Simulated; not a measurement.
# Molecular dynamics of NaTaGeO$_{5}$

The input (input.yaml):

```yaml
accuracy: low
crystal:
  lattice:
    - [0.31395, 4.458, 6.734614]
    - [0.31395, -4.458, 6.734614]
    - [6.843, 0.0, 0.0]
  atoms:
    - { symbol: Na, position: [0.196, 0.554, 0.125] }
    - { symbol: Na, position: [0.304, 0.946, 0.375] }
    - { symbol: Ta, position: [0.0, 0.0, 0.0] }
    - { symbol: Ta, position: [0.25, 0.25, 0.75] }
    - { symbol: Ge, position: [0.9433, 0.3067, 0.375] }
    - { symbol: Ge, position: [0.5567, 0.1933, 0.125] }
    - { symbol: O, position: [0.937, 0.813, 0.125] }
    - { symbol: O, position: [0.563, 0.687, 0.375] }
    - { symbol: O, position: [0.153, 0.253, 0.488] }
    - { symbol: O, position: [0.997, 0.097, 0.262] }
    - { symbol: O, position: [0.347, 0.247, 0.012] }
    - { symbol: O, position: [0.503, 0.403, 0.238] }
    - { symbol: O, position: [0.755, 0.355, 0.539] }
    - { symbol: O, position: [0.895, 0.495, 0.211] }
    - { symbol: O, position: [0.745, 0.145, 0.961] }
    - { symbol: O, position: [0.605, 0.005, 0.289] }
    - { symbol: Na, position: [0.696, 0.054, 0.625] }
    - { symbol: Na, position: [0.804, 0.446, 0.875] }
    - { symbol: Ta, position: [0.5, 0.5, 0.5] }
    - { symbol: Ta, position: [0.75, 0.75, 0.25] }
    - { symbol: Ge, position: [0.4433, 0.8067, 0.875] }
    - { symbol: Ge, position: [0.0567, 0.6933, 0.625] }
    - { symbol: O, position: [0.437, 0.313, 0.625] }
    - { symbol: O, position: [0.063, 0.187, 0.875] }
    - { symbol: O, position: [0.653, 0.753, 0.988] }
    - { symbol: O, position: [0.497, 0.597, 0.762] }
    - { symbol: O, position: [0.847, 0.747, 0.512] }
    - { symbol: O, position: [0.003, 0.903, 0.738] }
    - { symbol: O, position: [0.255, 0.855, 0.039] }
    - { symbol: O, position: [0.395, 0.995, 0.711] }
    - { symbol: O, position: [0.245, 0.645, 0.461] }
    - { symbol: O, position: [0.105, 0.505, 0.789] }
basis:
  ecutwfc: 420.0
kpoints:
  mp_grid: { grid: [1, 1, 1] }
hamiltonian:
  xc: pbe
scf:
  occupations: { method: fermi_dirac, width: 0.05 }
  lower_state_search: "off"
md:
  timestep: 1
  n_steps: 400
  ensemble: nvt_langevin
  temperature: 1200.0
  initial_velocities: maxwell_boltzmann
  seed: 186471
  friction: 0.05
```

Command:

```bash
$ dft run input.yaml --threads 2 --pin off --max-ram 5120MiB --backend cpu --events-out ev --progress --plain --runs-dir out
```

It starts from an unrelaxed structure (largest force component 1.66 eV/Å).

Output, in part (step lines):

```
md step     0: t =     0.00 fs  T =  1162.5 K  F+E_penalty+E_count = -74225.49409375 eV  E_kin = 4.808472 eV  (8 SCF iters)
md step     1: t =     1.00 fs  T =  1041.4 K  F+E_penalty+E_count = -74225.41211829 eV  E_kin = 4.307583 eV  (9 SCF iters)
md step     2: t =     2.00 fs  T =  1190.3 K  F+E_penalty+E_count = -74225.30084169 eV  E_kin = 4.923340 eV  (9 SCF iters)
md step     3: t =     3.00 fs  T =  1212.7 K  F+E_penalty+E_count = -74225.17338145 eV  E_kin = 5.016313 eV  (9 SCF iters)
md step     4: t =     4.00 fs  T =  1241.5 K  F+E_penalty+E_count = -74225.05482567 eV  E_kin = 5.135405 eV  (9 SCF iters)
md step     5: t =     5.00 fs  T =  1226.5 K  F+E_penalty+E_count = -74224.94454871 eV  E_kin = 5.073056 eV  (7 SCF iters)
md step     6: t =     6.00 fs  T =  1152.3 K  F+E_penalty+E_count = -74224.83675050 eV  E_kin = 4.766227 eV  (7 SCF iters)
md step     7: t =     7.00 fs  T =  1108.2 K  F+E_penalty+E_count = -74224.72736894 eV  E_kin = 4.583697 eV  (7 SCF iters)
[... lines left out ...]
md step   400: t =   400.00 fs  T =  1069.9 K  F+E_penalty+E_count = -74221.80911591 eV  E_kin = 4.425317 eV  (9 SCF iters)
```

The steps, from the saved trajectory:

```json
{"time (fs)": "0.0", "T (K)": "1162", "potential energy less start (eV)": "0.000"}
{"time (fs)": "13.0", "T (K)": "1200", "potential energy less start (eV)": "1.815"}
{"time (fs)": "26.0", "T (K)": "1188", "potential energy less start (eV)": "2.848"}
{"time (fs)": "39.0", "T (K)": "1080", "potential energy less start (eV)": "2.589"}
{"time (fs)": "52.0", "T (K)": "1137", "potential energy less start (eV)": "3.651"}
{"time (fs)": "65.0", "T (K)": "1303", "potential energy less start (eV)": "5.010"}
{"time (fs)": "78.0", "T (K)": "1578", "potential energy less start (eV)": "4.588"}
{"time (fs)": "91.0", "T (K)": "1330", "potential energy less start (eV)": "4.992"}
{"time (fs)": "104.0", "T (K)": "1233", "potential energy less start (eV)": "3.431"}
{"time (fs)": "117.0", "T (K)": "1220", "potential energy less start (eV)": "3.453"}
{"time (fs)": "130.0", "T (K)": "1156", "potential energy less start (eV)": "3.165"}
{"time (fs)": "143.0", "T (K)": "992", "potential energy less start (eV)": "3.862"}
{"time (fs)": "156.0", "T (K)": "1104", "potential energy less start (eV)": "3.881"}
{"time (fs)": "169.0", "T (K)": "1037", "potential energy less start (eV)": "4.061"}
{"time (fs)": "182.0", "T (K)": "1144", "potential energy less start (eV)": "3.655"}
{"time (fs)": "195.0", "T (K)": "1044", "potential energy less start (eV)": "3.712"}
{"time (fs)": "208.0", "T (K)": "1097", "potential energy less start (eV)": "3.731"}
{"time (fs)": "221.0", "T (K)": "1138", "potential energy less start (eV)": "3.813"}
{"time (fs)": "234.0", "T (K)": "1341", "potential energy less start (eV)": "3.709"}
{"time (fs)": "247.0", "T (K)": "1300", "potential energy less start (eV)": "3.920"}
{"time (fs)": "260.0", "T (K)": "1555", "potential energy less start (eV)": "2.886"}
{"time (fs)": "273.0", "T (K)": "1022", "potential energy less start (eV)": "2.803"}
{"time (fs)": "286.0", "T (K)": "1137", "potential energy less start (eV)": "2.954"}
{"time (fs)": "299.0", "T (K)": "1180", "potential energy less start (eV)": "2.971"}
{"time (fs)": "312.0", "T (K)": "1105", "potential energy less start (eV)": "2.877"}
{"time (fs)": "325.0", "T (K)": "1189", "potential energy less start (eV)": "3.730"}
{"time (fs)": "338.0", "T (K)": "1263", "potential energy less start (eV)": "4.122"}
{"time (fs)": "351.0", "T (K)": "1409", "potential energy less start (eV)": "4.654"}
{"time (fs)": "364.0", "T (K)": "1241", "potential energy less start (eV)": "4.319"}
{"time (fs)": "377.0", "T (K)": "1110", "potential energy less start (eV)": "3.994"}
{"time (fs)": "390.0", "T (K)": "1245", "potential energy less start (eV)": "3.359"}
```

All steps were run. A run of 0.4 ps of so small a system gives no equilibrium averages. Limits of this set-up: coarse k mesh, low accuracy level.

Mean squared displacements from the first frame to the last, about the centre of mass: Na 0.11 Å², Ta 0.01 Å², Ge 0.02 Å², O 0.07 Å².

Last frame:

```xyz
32
Lattice="0.3140 4.4580 6.7346 0.3140 -4.4580 6.7346 6.8430 0.0000 0.0000" Properties=species:S:1:pos:R:3
Na 0.768 -1.419 4.844
Na 3.277 -2.910 8.340
Ta -0.049 0.163 0.004
Ta 5.262 0.149 3.411
Ge 2.760 2.885 8.421
Ge 0.915 1.818 5.057
O 1.576 0.920 11.750
O 3.024 -0.628 8.486
O 3.444 -0.456 2.866
O 1.989 4.196 7.422
O 0.352 0.729 3.702
O 1.747 0.567 5.833
O 3.681 1.965 7.434
O 1.536 1.825 9.194
O 6.767 2.860 6.184
O 2.087 2.926 4.296
Na 4.450 3.149 5.081
Na 6.143 1.885 8.124
Ta 3.513 0.096 6.669
Ta 1.943 0.124 10.077
Ge 6.198 -1.380 8.307
Ge 4.467 -2.846 4.909
O 4.754 0.710 5.128
O 5.918 -0.113 1.591
O 7.024 -0.490 9.578
O 5.462 -0.065 7.306
O 4.066 0.515 10.559
O 5.234 -3.680 6.093
O 0.472 -2.413 7.282
O 5.194 -2.415 9.207
O 3.465 -1.804 5.866
O 5.604 -1.932 3.941
```

The run took 18 min on 2 threads of Arm Neoverse V1 (shared host), peak memory 0.58 GiB.
